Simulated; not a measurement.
# C3H9ClGe: a spread of methods and bases

How do the results and run time of C3H9ClGe respond when the settings are drawn wide?

Method: the settings change from run to run; program: unnamed code, Gaussian basis.

## (1) The molecule

An earlier PBE0-D4 in a triple-zeta def2 set relaxation fixed the geometry.

SMILES `[CH3][Ge]([CH3])([CH3])[Cl]`, 14 atoms, charge 0, spin multiplicity 1.

Atoms are counted from 1 here; the program's logs count them from 0.

Bond lengths: C1–Ge2 1.945 Å, C1–H6 1.090 Å, C1–H7 1.092 Å, C1–H8 1.090 Å, Ge2–C3 1.945 Å, Ge2–C4 1.945 Å, Ge2–Cl5 2.182 Å, C3–H9 1.090 Å, C3–H10 1.090 Å, C3–H11 1.092 Å, C4–H12 1.092 Å, C4–H13 1.090 Å, C4–H14 1.090 Å. Angles: Ge2–C1–H6 110.1°, Ge2–C1–H7 110.1°, Ge2–C1–H8 110.1°, H6–C1–H7 108.8°, H6–C1–H8 108.8°, H7–C1–H8 108.8°, C1–Ge2–C3 112.7°, C1–Ge2–C4 112.7°, C1–Ge2–Cl5 106.0°, C3–Ge2–C4 112.7°, C3–Ge2–Cl5 106.0°, C4–Ge2–Cl5 106.0°, Ge2–C3–H9 110.1°, Ge2–C3–H10 110.1°, Ge2–C3–H11 110.1°, H9–C3–H10 108.8°, H9–C3–H11 108.8°, H10–C3–H11 108.8° and more.

Coordinates:

```mol
C3H9ClGe
  3D, bonds by distance, orders not assigned

 14 13  0  0  0  0  0  0  0  0999 V2000
   -1.7937    0.5173    0.1961 C   0  0
    0.0958    0.2906   -0.2053 Ge  0  0
    1.2141    0.3648    1.3843 C   0  0
    0.4473   -1.2806   -1.2966 C   0  0
    0.6640    2.0101   -1.4232 Cl  0  0
   -1.9524    1.4489    0.7402 H   0  0
   -2.1504   -0.3140    0.8084 H   0  0
   -2.3723    0.5480   -0.7276 H   0  0
    1.0405    1.2975    1.9218 H   0  0
    2.2669    0.3118    1.1052 H   0  0
    0.9822   -0.4724    2.0465 H   0  0
    0.1857   -2.1869   -0.7458 H   0  0
    1.5036   -1.3231   -1.5635 H   0  0
   -0.1443   -1.2415   -2.2118 H   0  0
  1  2  8  0
  2  3  8  0
  2  4  8  0
  2  5  8  0
  1  6  8  0
  1  7  8  0
  1  8  8  0
  3  9  8  0
  3 10  8  0
  3 11  8  0
  4 12  8  0
  4 13  8  0
  4 14  8  0
M  END
```

## (2) B97M-V/cc-pVTZ

Options: high accuracy.

File in.yaml:

```yaml
crystal:
  periodic: [false, false, false]
  atoms:
    - {symbol: C, position_ang: [-1.793750, 0.517332, 0.196127]}
    - {symbol: Ge, position_ang: [0.095839, 0.290636, -0.205294]}
    - {symbol: C, position_ang: [1.214140, 0.364792, 1.384340]}
    - {symbol: C, position_ang: [0.447253, -1.280565, -1.296562]}
    - {symbol: Cl, position_ang: [0.664008, 2.010132, -1.423185]}
    - {symbol: H, position_ang: [-1.952442, 1.448909, 0.740195]}
    - {symbol: H, position_ang: [-2.150391, -0.313985, 0.808378]}
    - {symbol: H, position_ang: [-2.372321, 0.547999, -0.727639]}
    - {symbol: H, position_ang: [1.040504, 1.297525, 1.921820]}
    - {symbol: H, position_ang: [2.266887, 0.311845, 1.105152]}
    - {symbol: H, position_ang: [0.982182, -0.472406, 2.046479]}
    - {symbol: H, position_ang: [0.185749, -2.186899, -0.745829]}
    - {symbol: H, position_ang: [1.503637, -1.323098, -1.563527]}
    - {symbol: H, position_ang: [-0.144294, -1.241515, -2.211753]}
basis:
  gaussian: {orbitals: cc-pVTZ}
hamiltonian: {xc: {name: B97M-V}}
accuracy: high
```

On the command line:

```console
dft run in.yaml --threads 2 --pin off --events-out ev --progress --plain --max-ram 22528MiB --backend cuda --devices 0, --max-vram 18GiB
```

Output, shortened:

```text
Functional definition: B97M-V
  name "B97M-V"
  cite "Mardirossian & Head-Gordon, J. Chem. Phys. 142, 074111 (2015) doi:10.1063/1.4907719"
  cite "Becke, J. Chem. Phys. 107, 8554 (1997) doi:10.1063/1.475007"
  cite "Vydrov & Van Voorhis, J. Chem. Phys. 133, 244103 (2010) doi:10.1063/1.3521275"
  # Of w^i u^j: cxij and so on, Table III.
[...]
  gx(w, u) = cx00 + cx01*u + cx02*u^2 + (cx10 + cx11*u)*w
  gss(w, u) = css00 + css02*u^2 + css10*w + (css32*w^3 + css42*w^4)*u^2
  gos(w, u) = cos00 + cos01*u + cos03*u^3 + cos10*w + cos32*w^3*u^2
[...]
      + integral(e_c_pw_mod_opposite_spin*gos(b97_w_opposite, b97_u_opposite)) + vv10(b, c)
5178 factors; integrals over basis functions are off by at most 2.2e-8 eV
[...]
mean field -72290.23667387 eV, -2656.6171976822 hartree, gradient 7.2e-8 eV, S^2 0.000000; 0 other end points of the search recorded, 0 dependent functions left out
reference -72290.23668087 eV, -2656.6171979396 hartree; 38, 38 occupied and 255, 255 virtual orbitals, 5178 factors
Total energy: -72290.23668087 eV, -2656.6171979396 hartree
```

It took 14 s on 1 × H100 (card shared with other runs) with 2 threads of AMD EPYC 7R13, shared host; peak host memory 1.6 GiB.

## (3) CAM-B3LYP/aug-cc-pVDZ

This run has charge -1, multiplicity 2, coordinates scaled by 1.12, the search for lower states set to off.

File in.yaml:

```yaml
crystal:
  periodic: [false, false, false]
  atoms:
    - {symbol: C, position_ang: [-2.009000, 0.579412, 0.219662]}
    - {symbol: Ge, position_ang: [0.107340, 0.325512, -0.229929]}
    - {symbol: C, position_ang: [1.359837, 0.408567, 1.550461]}
    - {symbol: C, position_ang: [0.500924, -1.434233, -1.452149]}
    - {symbol: Cl, position_ang: [0.743689, 2.251348, -1.593968]}
    - {symbol: H, position_ang: [-2.186735, 1.622778, 0.829019]}
    - {symbol: H, position_ang: [-2.408438, -0.351663, 0.905383]}
    - {symbol: H, position_ang: [-2.657000, 0.613759, -0.814956]}
    - {symbol: H, position_ang: [1.165364, 1.453228, 2.152438]}
    - {symbol: H, position_ang: [2.538914, 0.349266, 1.237770]}
    - {symbol: H, position_ang: [1.100044, -0.529095, 2.292056]}
    - {symbol: H, position_ang: [0.208039, -2.449327, -0.835328]}
    - {symbol: H, position_ang: [1.684073, -1.481870, -1.751150]}
    - {symbol: H, position_ang: [-0.161609, -1.390496, -2.477163]}
basis:
  gaussian: {orbitals: aug-cc-pVDZ}
total_charge: -1
magnetization: {spin_polarized: true, initial_magnetization: 1}
hamiltonian: {xc: {name: CAM-B3LYP}}
scf: {lower_state_search: off}
```

On the command line:

```console
dft run in.yaml --threads 2 --pin off --events-out ev --progress --plain --max-ram 22528MiB --backend cpu
```

Output, shortened:

```text
Functional definition: CAM-B3LYP
  name "CAM-B3LYP"
  cite "Yanai, Tew & Handy, Chem. Phys. Lett. 393, 51 (2004) doi:10.1016/j.cplett.2004.06.011"
  cite "Iikura, Tsuneda, Yanai & Hirao, J. Chem. Phys. 115, 3540 (2001) doi:10.1063/1.1383587"
  cite "Becke, Phys. Rev. A 38, 3098 (1988) doi:10.1103/PhysRevA.38.3098"
  cite "Lee, Yang & Parr, Phys. Rev. B 37, 785 (1988) doi:10.1103/PhysRevB.37.785"
  cite "Vosko, Wilk & Nusair, Can. J. Phys. 58, 1200 (1980) doi:10.1139/p80-159"
[...]
  # Exact exchange under (alpha + beta erf(omega r))/r, Becke's under what is left of 1/r.
[...]
2102 factors; their error is unknown
983 factors; integrals over basis functions are off by at most 1.5e-5 eV
[...]
mean field -72298.85020352 eV, -2656.9337390586 hartree, gradient 5.1e-6 eV, S^2 0.754410; 0 other end points of the search recorded, 0 dependent functions left out
reference -72298.85033368 eV, -2656.9337438418 hartree; 39, 38 occupied and 174, 175 virtual orbitals, 2102 factors
Total energy: -72298.85033368 eV, -2656.9337438418 hartree
Checks for a lower state left out: stability, starts, cluster_reference, orbital_swaps, neighbouring_geometries, increment
```

Run time: 17 s. Hardware: 2 threads of AMD EPYC 7R13, shared host; peak memory 1.3 GiB.

⟨S²⟩ 0.754.

## (4) wB97X/def2-mTZVP

File in.yaml:

```yaml
crystal:
  periodic: [false, false, false]
  atoms:
    - {symbol: C, position_ang: [-1.793750, 0.517332, 0.196127]}
    - {symbol: Ge, position_ang: [0.095839, 0.290636, -0.205294]}
    - {symbol: C, position_ang: [1.214140, 0.364792, 1.384340]}
    - {symbol: C, position_ang: [0.447253, -1.280565, -1.296562]}
    - {symbol: Cl, position_ang: [0.664008, 2.010132, -1.423185]}
    - {symbol: H, position_ang: [-1.952442, 1.448909, 0.740195]}
    - {symbol: H, position_ang: [-2.150391, -0.313985, 0.808378]}
    - {symbol: H, position_ang: [-2.372321, 0.547999, -0.727639]}
    - {symbol: H, position_ang: [1.040504, 1.297525, 1.921820]}
    - {symbol: H, position_ang: [2.266887, 0.311845, 1.105152]}
    - {symbol: H, position_ang: [0.982182, -0.472406, 2.046479]}
    - {symbol: H, position_ang: [0.185749, -2.186899, -0.745829]}
    - {symbol: H, position_ang: [1.503637, -1.323098, -1.563527]}
    - {symbol: H, position_ang: [-0.144294, -1.241515, -2.211753]}
basis:
  gaussian: {orbitals: def2-mTZVP}
hamiltonian: {xc: {name: wB97X}}
output: {forces: true}
```

The command is unchanged.

Output, shortened:

```text
Functional definition: wB97X
  name "wB97X"
  cite "Chai & Head-Gordon, J. Chem. Phys. 128, 084106 (2008) doi:10.1063/1.2834918"
  cite "Becke, J. Chem. Phys. 107, 8554 (1997) doi:10.1063/1.475007"
[...]
  # The coefficients of nought are those of the uniform gas.
[...]
      + exact_x_lr(omega)
[...]
      + integral(e_c_pw_opposite_spin*poly(b97_u_opposite, 1, cos1, cos2, cos3, cos4))
1375 factors; integrals over basis functions are off by at most 1.1e-3 eV
415 factors; integrals over basis functions are off by at most 5.3e-6 eV
[...]
mean field -72302.40301574 eV, -2657.0643024994 hartree, gradient 3.7e-5 eV, S^2 0.000000; 0 other end points of the search recorded, 0 dependent functions left out
[...]
reference -72302.40297717 eV, -2657.0643010820 hartree; 38, 38 occupied and 104, 104 virtual orbitals, 1375 factors
Total energy: -72302.40297717 eV, -2657.0643010820 hartree
[...]
Atom 4 at     0.664008     2.010132    -1.423185 Å, force     0.036925     0.111500    -0.079015 eV/Å
Atom 5 at    -1.952442     1.448909     0.740195 Å, force    -0.052984    -0.027846    -0.011339 eV/Å
Atom 6 at    -2.150391    -0.313985     0.808378 Å, force    -0.046143     0.043213    -0.013324 eV/Å
Atom 7 at    -2.372321     0.547999    -0.727639 Å, force    -0.035906     0.008872     0.048412 eV/Å
Atom 8 at     1.040504     1.297525     1.921820 Å, force     0.043786    -0.032776     0.026975 eV/Å
Atom 9 at     2.266887     0.311845     1.105152 Å, force    -0.006176     0.007518     0.060153 eV/Å
Atom 10 at     0.982182    -0.472406     2.046479 Å, force     0.046458     0.038458     0.023247 eV/Å
Atom 11 at     0.185749    -2.186899    -0.745829 Å, force     0.022646    -0.012114    -0.059291 eV/Å
Atom 12 at     1.503637    -1.323098    -1.563527 Å, force    -0.030876    -0.045693    -0.026045 eV/Å
Atom 13 at    -0.144294    -1.241515    -2.211753 Å, force     0.036356    -0.048964     0.000291 eV/Å
Dipole moment:    -0.163494    -0.494856     0.350504 e Å
```

Run time: 9.1 s. Hardware: 2 threads of AMD EPYC 7R13, shared host; peak memory 0.57 GiB.

Largest force 0.142 eV/Å, dipole 3.02 D.

## (5) LC-wPBE/def2-SVP

Options: multiplicity 3, restricted open-shell orbitals, atoms shaken by 0.03 Å.

File in.yaml:

```yaml
crystal:
  periodic: [false, false, false]
  atoms:
    - {symbol: C, position_ang: [-1.728896, 0.543486, 0.198304]}
    - {symbol: Ge, position_ang: [0.090601, 0.294510, -0.258037]}
    - {symbol: C, position_ang: [1.242242, 0.343717, 1.430571]}
    - {symbol: C, position_ang: [0.450821, -1.234230, -1.321180]}
    - {symbol: Cl, position_ang: [0.644415, 1.990658, -1.451601]}
    - {symbol: H, position_ang: [-1.961194, 1.474703, 0.751917]}
    - {symbol: H, position_ang: [-2.145962, -0.313214, 0.823703]}
    - {symbol: H, position_ang: [-2.378046, 0.511657, -0.721616]}
    - {symbol: H, position_ang: [1.087150, 1.271845, 1.885775]}
    - {symbol: H, position_ang: [2.264453, 0.330987, 1.124261]}
    - {symbol: H, position_ang: [0.955950, -0.466544, 2.056777]}
    - {symbol: H, position_ang: [0.174387, -2.126920, -0.721683]}
    - {symbol: H, position_ang: [1.534096, -1.303617, -1.566901]}
    - {symbol: H, position_ang: [-0.150650, -1.192510, -2.199027]}
basis:
  gaussian: {orbitals: def2-SVP}
magnetization: {spin_polarized: false, initial_magnetization: 2}
hamiltonian: {xc: {name: LC-wPBE}}
```

Launched as before.

Output, shortened:

```text
Functional definition: LC-wPBE
  name "LC-wPBE"
  cite "Vydrov & Scuseria, J. Chem. Phys. 125, 234109 (2006) doi:10.1063/1.2409292"
  cite "Heyd & Scuseria, J. Chem. Phys. 120, 7274 (2004) doi:10.1063/1.1668634"
  cite "Ernzerhof & Perdew, J. Chem. Phys. 109, 3313 (1998) doi:10.1063/1.476928"
  cite "Perdew, Burke & Ernzerhof, Phys. Rev. Lett. 77, 3865 (1996) doi:10.1103/PhysRevLett.77.3865"
  parent pbe
[...]
1542 factors; their error is unknown
463 factors; integrals over basis functions are off by at most 1.4e-5 eV
[...]
mean field -72266.63365844 eV, -2655.7498028641 hartree, gradient 5.8e-6 eV, S^2 2.000000; 6 other end points of the search recorded, 0 dependent functions left out
reference -72266.63365845 eV, -2655.7498028644 hartree; 39, 37 occupied and 98, 100 virtual orbitals, 1542 factors
Total energy: -72266.63365845 eV, -2655.7498028644 hartree
```

Run time: 20 s. Hardware: 2 threads of AMD EPYC 7R13, shared host; peak memory 0.61 GiB.

## (6) SPW92/def2-TZVPP

Set apart from the defaults: unrestricted orbitals, relativity set to none, the search for lower states set to light.

File in.yaml:

```yaml
crystal:
  periodic: [false, false, false]
  atoms:
    - {symbol: C, position_ang: [-1.793750, 0.517332, 0.196127]}
    - {symbol: Ge, position_ang: [0.095839, 0.290636, -0.205294]}
    - {symbol: C, position_ang: [1.214140, 0.364792, 1.384340]}
    - {symbol: C, position_ang: [0.447253, -1.280565, -1.296562]}
    - {symbol: Cl, position_ang: [0.664008, 2.010132, -1.423185]}
    - {symbol: H, position_ang: [-1.952442, 1.448909, 0.740195]}
    - {symbol: H, position_ang: [-2.150391, -0.313985, 0.808378]}
    - {symbol: H, position_ang: [-2.372321, 0.547999, -0.727639]}
    - {symbol: H, position_ang: [1.040504, 1.297525, 1.921820]}
    - {symbol: H, position_ang: [2.266887, 0.311845, 1.105152]}
    - {symbol: H, position_ang: [0.982182, -0.472406, 2.046479]}
    - {symbol: H, position_ang: [0.185749, -2.186899, -0.745829]}
    - {symbol: H, position_ang: [1.503637, -1.323098, -1.563527]}
    - {symbol: H, position_ang: [-0.144294, -1.241515, -2.211753]}
basis:
  gaussian: {orbitals: def2-TZVPP}
magnetization: {spin_polarized: true, initial_magnetization: 0}
hamiltonian: {xc: {name: SPW92}, pseudopotentials: {relativity: none}}
scf: {lower_state_search: light}
output: {forces: true}
```

On the command line:

```console
dft run in.yaml --threads 2 --pin off --events-out ev --progress --plain --max-ram 22528MiB --backend cuda --devices 0, --max-vram 18GiB
```

Output, shortened:

```text
Functional definition: SPW92
  name "SPW92"
  cite "Dirac, Proc. Camb. Phil. Soc. 26, 376 (1930) doi:10.1017/S0305004100016108"
  cite "Slater, Phys. Rev. 81, 385 (1951) doi:10.1103/PhysRev.81.385"
  cite "Perdew & Wang, Phys. Rev. B 45, 13244 (1992) doi:10.1103/PhysRevB.45.13244"
[...]
1723 factors; their error is unknown
[...]
mean field -72144.75279327 eV, -2651.2707636830 hartree, gradient 3.9e-5 eV, S^2 0.000000; 0 other end points of the search recorded, 0 dependent functions left out
[...]
reference -72144.75283794 eV, -2651.2707653246 hartree; 38, 38 occupied and 271, 271 virtual orbitals, 1723 factors
Total energy: -72144.75283794 eV, -2651.2707653246 hartree
Atom 0 at    -1.793750     0.517332     0.196127 Å, force     0.479461    -0.060464    -0.100002 eV/Å
Atom 1 at     0.095839     0.290636    -0.205294 Å, force    -0.021973    -0.066723     0.047205 eV/Å
[...]
Atom 4 at     0.664008     2.010132    -1.423185 Å, force    -0.051073    -0.154150     0.109202 eV/Å
Atom 5 at    -1.952442     1.448909     0.740195 Å, force    -0.008135     0.243969     0.134476 eV/Å
Atom 6 at    -2.150391    -0.313985     0.808378 Å, force    -0.061475    -0.215805     0.150046 eV/Å
Atom 7 at    -2.372321     0.547999    -0.727639 Å, force    -0.118712     0.006757    -0.252079 eV/Å
Atom 8 at     1.040504     1.297525     1.921820 Å, force    -0.064306     0.246998     0.112062 eV/Å
Atom 9 at     2.266887     0.311845     1.105152 Å, force     0.258697    -0.012676    -0.103008 eV/Å
Atom 10 at     0.982182    -0.472406     2.046479 Å, force    -0.076743    -0.214868     0.144191 eV/Å
Atom 11 at     0.185749    -2.186899    -0.745829 Å, force    -0.072409    -0.206780     0.157623 eV/Å
Atom 12 at     1.503637    -1.323098    -1.563527 Å, force     0.273008     0.018610    -0.053038 eV/Å
Atom 13 at    -0.144294    -1.241515    -2.211753 Å, force    -0.160929     0.040264    -0.223970 eV/Å
Dipole moment:    -0.150277    -0.454811     0.322142 e Å
```

Wall time 5.5 s (1 × H100 (card shared with other runs) with 2 threads of AMD EPYC 7R13, shared host); peak host memory 0.89 GiB.

Largest force 0.493 eV/Å, dipole 2.77 D, ⟨S²⟩ 0.000.

## (7) CCSDT/STO-3G

Set apart from the defaults: atoms shaken by 0.03 Å, a point charge of 0.50 e beside it, correlated electrons set to all, the search for lower states set to off.

File in.yaml:

```yaml
crystal:
  periodic: [false, false, false]
  atoms:
    - {symbol: C, position_ang: [-1.766384, 0.509525, 0.228224]}
    - {symbol: Ge, position_ang: [0.110526, 0.333900, -0.189706]}
    - {symbol: C, position_ang: [1.141022, 0.427656, 1.381763]}
    - {symbol: C, position_ang: [0.436076, -1.297101, -1.255251]}
    - {symbol: Cl, position_ang: [0.717635, 2.044437, -1.431850]}
    - {symbol: H, position_ang: [-1.959351, 1.424408, 0.752441]}
    - {symbol: H, position_ang: [-2.111539, -0.344240, 0.801168]}
    - {symbol: H, position_ang: [-2.372396, 0.520552, -0.710362]}
    - {symbol: H, position_ang: [1.038959, 1.248280, 1.965732]}
    - {symbol: H, position_ang: [2.266882, 0.294570, 1.076722]}
    - {symbol: H, position_ang: [0.933228, -0.459557, 2.057189]}
    - {symbol: H, position_ang: [0.201919, -2.174550, -0.762925]}
    - {symbol: H, position_ang: [1.493955, -1.351804, -1.489318]}
    - {symbol: H, position_ang: [-0.174737, -1.205717, -2.233507]}
basis:
  gaussian: {orbitals: STO-3G, point_charges: [{charge: 0.50, position_ang: [6.238, 0.744, -0.332]}]}
hamiltonian: {xc: {name: HF}}
correlation: {method: ccsdt, electrons: all}
scf: {lower_state_search: off}
```

On the command line:

```console
dft run in.yaml --threads 2 --pin off --events-out ev --progress --plain --max-ram 22528MiB --backend cpu
```

Output, shortened:

```text
Functional definition: HF
  name "HF"
  cite "Fock, Z. Phys. 61, 126 (1930) doi:10.1007/BF01340294"
  parent pbe
[...]
965 factors; integrals over basis functions are off by at most 4.8e-8 eV
[...]
mean field -71399.95010597 eV, -2623.8997697699 hartree, gradient 8.5e-7 eV, S^2 0.000000; 0 other end points of the search recorded, 0 dependent functions left out
reference -71399.95010597 eV, -2623.8997697699 hartree; 38, 38 occupied and 13, 13 virtual orbitals, 965 factors
second order -5.47952977 eV of doubles, -0.00000000 eV of singles
cycle   1  -6.61602818 eV  change    -1.1e0 eV  update   8.1e-2
[...]
cycle  10  -7.26640436 eV  change   -8.0e-7 eV  update   9.4e-6
Total energy: -71407.21651033 eV, -2624.1668052048 hartree
Checks for a lower state left out: stability, starts, cluster_reference, orbital_swaps, neighbouring_geometries, increment
```

Run time: 87 s. Hardware: 2 threads of AMD EPYC 7R13, shared host; peak memory 1.4 GiB.

T1 0.003.

## (8) wB97/cc-pVDZ

Options: atoms shaken by 0.15 Å.

File in.yaml:

```yaml
crystal:
  periodic: [false, false, false]
  atoms:
    - {symbol: C, position_ang: [-1.852417, 0.714157, 0.459964]}
    - {symbol: Ge, position_ang: [0.072401, 0.035842, -0.357102]}
    - {symbol: C, position_ang: [1.420246, 0.589744, 1.443372]}
    - {symbol: C, position_ang: [0.607805, -1.272903, -1.118647]}
    - {symbol: Cl, position_ang: [0.557104, 2.176880, -1.359585]}
    - {symbol: H, position_ang: [-1.878239, 1.727250, 0.759657]}
    - {symbol: H, position_ang: [-2.249930, -0.036273, 0.921696]}
    - {symbol: H, position_ang: [-2.322210, 0.921961, -0.488698]}
    - {symbol: H, position_ang: [1.166092, 1.525910, 1.792959]}
    - {symbol: H, position_ang: [2.382745, 0.460563, 1.113197]}
    - {symbol: H, position_ang: [1.055083, -0.582472, 2.253726]}
    - {symbol: H, position_ang: [0.210506, -2.265083, -0.948786]}
    - {symbol: H, position_ang: [1.522626, -1.269780, -1.619537]}
    - {symbol: H, position_ang: [-0.209733, -1.204090, -2.339375]}
basis:
  gaussian: {orbitals: cc-pVDZ}
hamiltonian: {xc: {name: wB97}}
output: {forces: true}
```

The command is unchanged.

Output, shortened:

```text
Functional definition: wB97
  name "wB97"
  cite "Chai & Head-Gordon, J. Chem. Phys. 128, 084106 (2008) doi:10.1063/1.2834918"
  cite "Becke, J. Chem. Phys. 107, 8554 (1997) doi:10.1063/1.475007"
[...]
  # The coefficients of nought are those of the uniform gas.
[...]
      + integral(e_c_pw_opposite_spin*poly(b97_u_opposite, 1, cos1, cos2, cos3, cos4))
1701 factors; their error is unknown
506 factors; integrals over basis functions are off by at most 2.4e-5 eV
[...]
mean field -72296.25392582 eV, -2656.8383276130 hartree, gradient 4.5e-5 eV, S^2 0.000000; 0 other end points of the search recorded, 0 dependent functions left out
[...]
reference -72296.25391543 eV, -2656.8383272310 hartree; 38, 38 occupied and 94, 94 virtual orbitals, 1701 factors
Total energy: -72296.25391543 eV, -2656.8383272310 hartree
[...]
Atom 4 at     0.557104     2.176880    -1.359585 Å, force    -0.359712    -1.802696     0.117181 eV/Å
Atom 5 at    -1.878239     1.727250     0.759657 Å, force     0.915134     1.182312     1.745634 eV/Å
Atom 6 at    -2.249930    -0.036273     0.921696 Å, force    -3.091620    -4.648538     3.674799 eV/Å
Atom 7 at    -2.322210     0.921961    -0.488698 Å, force    -0.999807    -0.663097    -1.001080 eV/Å
Atom 8 at     1.166092     1.525910     1.792959 Å, force    -0.872051     2.310837     1.328688 eV/Å
Atom 9 at     2.382745     0.460563     1.113197 Å, force     3.097766    -0.353482    -0.665950 eV/Å
Atom 10 at     1.055083    -0.582472     2.253726 Å, force     1.360048     4.166418    -2.148545 eV/Å
Atom 11 at     0.210506    -2.265083    -0.948786 Å, force     0.237874    -0.569554     0.850013 eV/Å
Atom 12 at     1.522626    -1.269780    -1.619537 Å, force     2.218836    -0.026382    -0.497220 eV/Å
Atom 13 at    -0.209733    -1.204090    -2.339375 Å, force     2.380649     0.046808     3.440379 eV/Å
Dipole moment:    -0.310579    -1.037601    -0.113276 e Å
```

Wall time 9.5 s (2 threads of AMD EPYC 7R13, shared host); peak memory 0.39 GiB.

Largest force 18.031 eV/Å, dipole 5.23 D.

(Continued in part 2 of 2.)
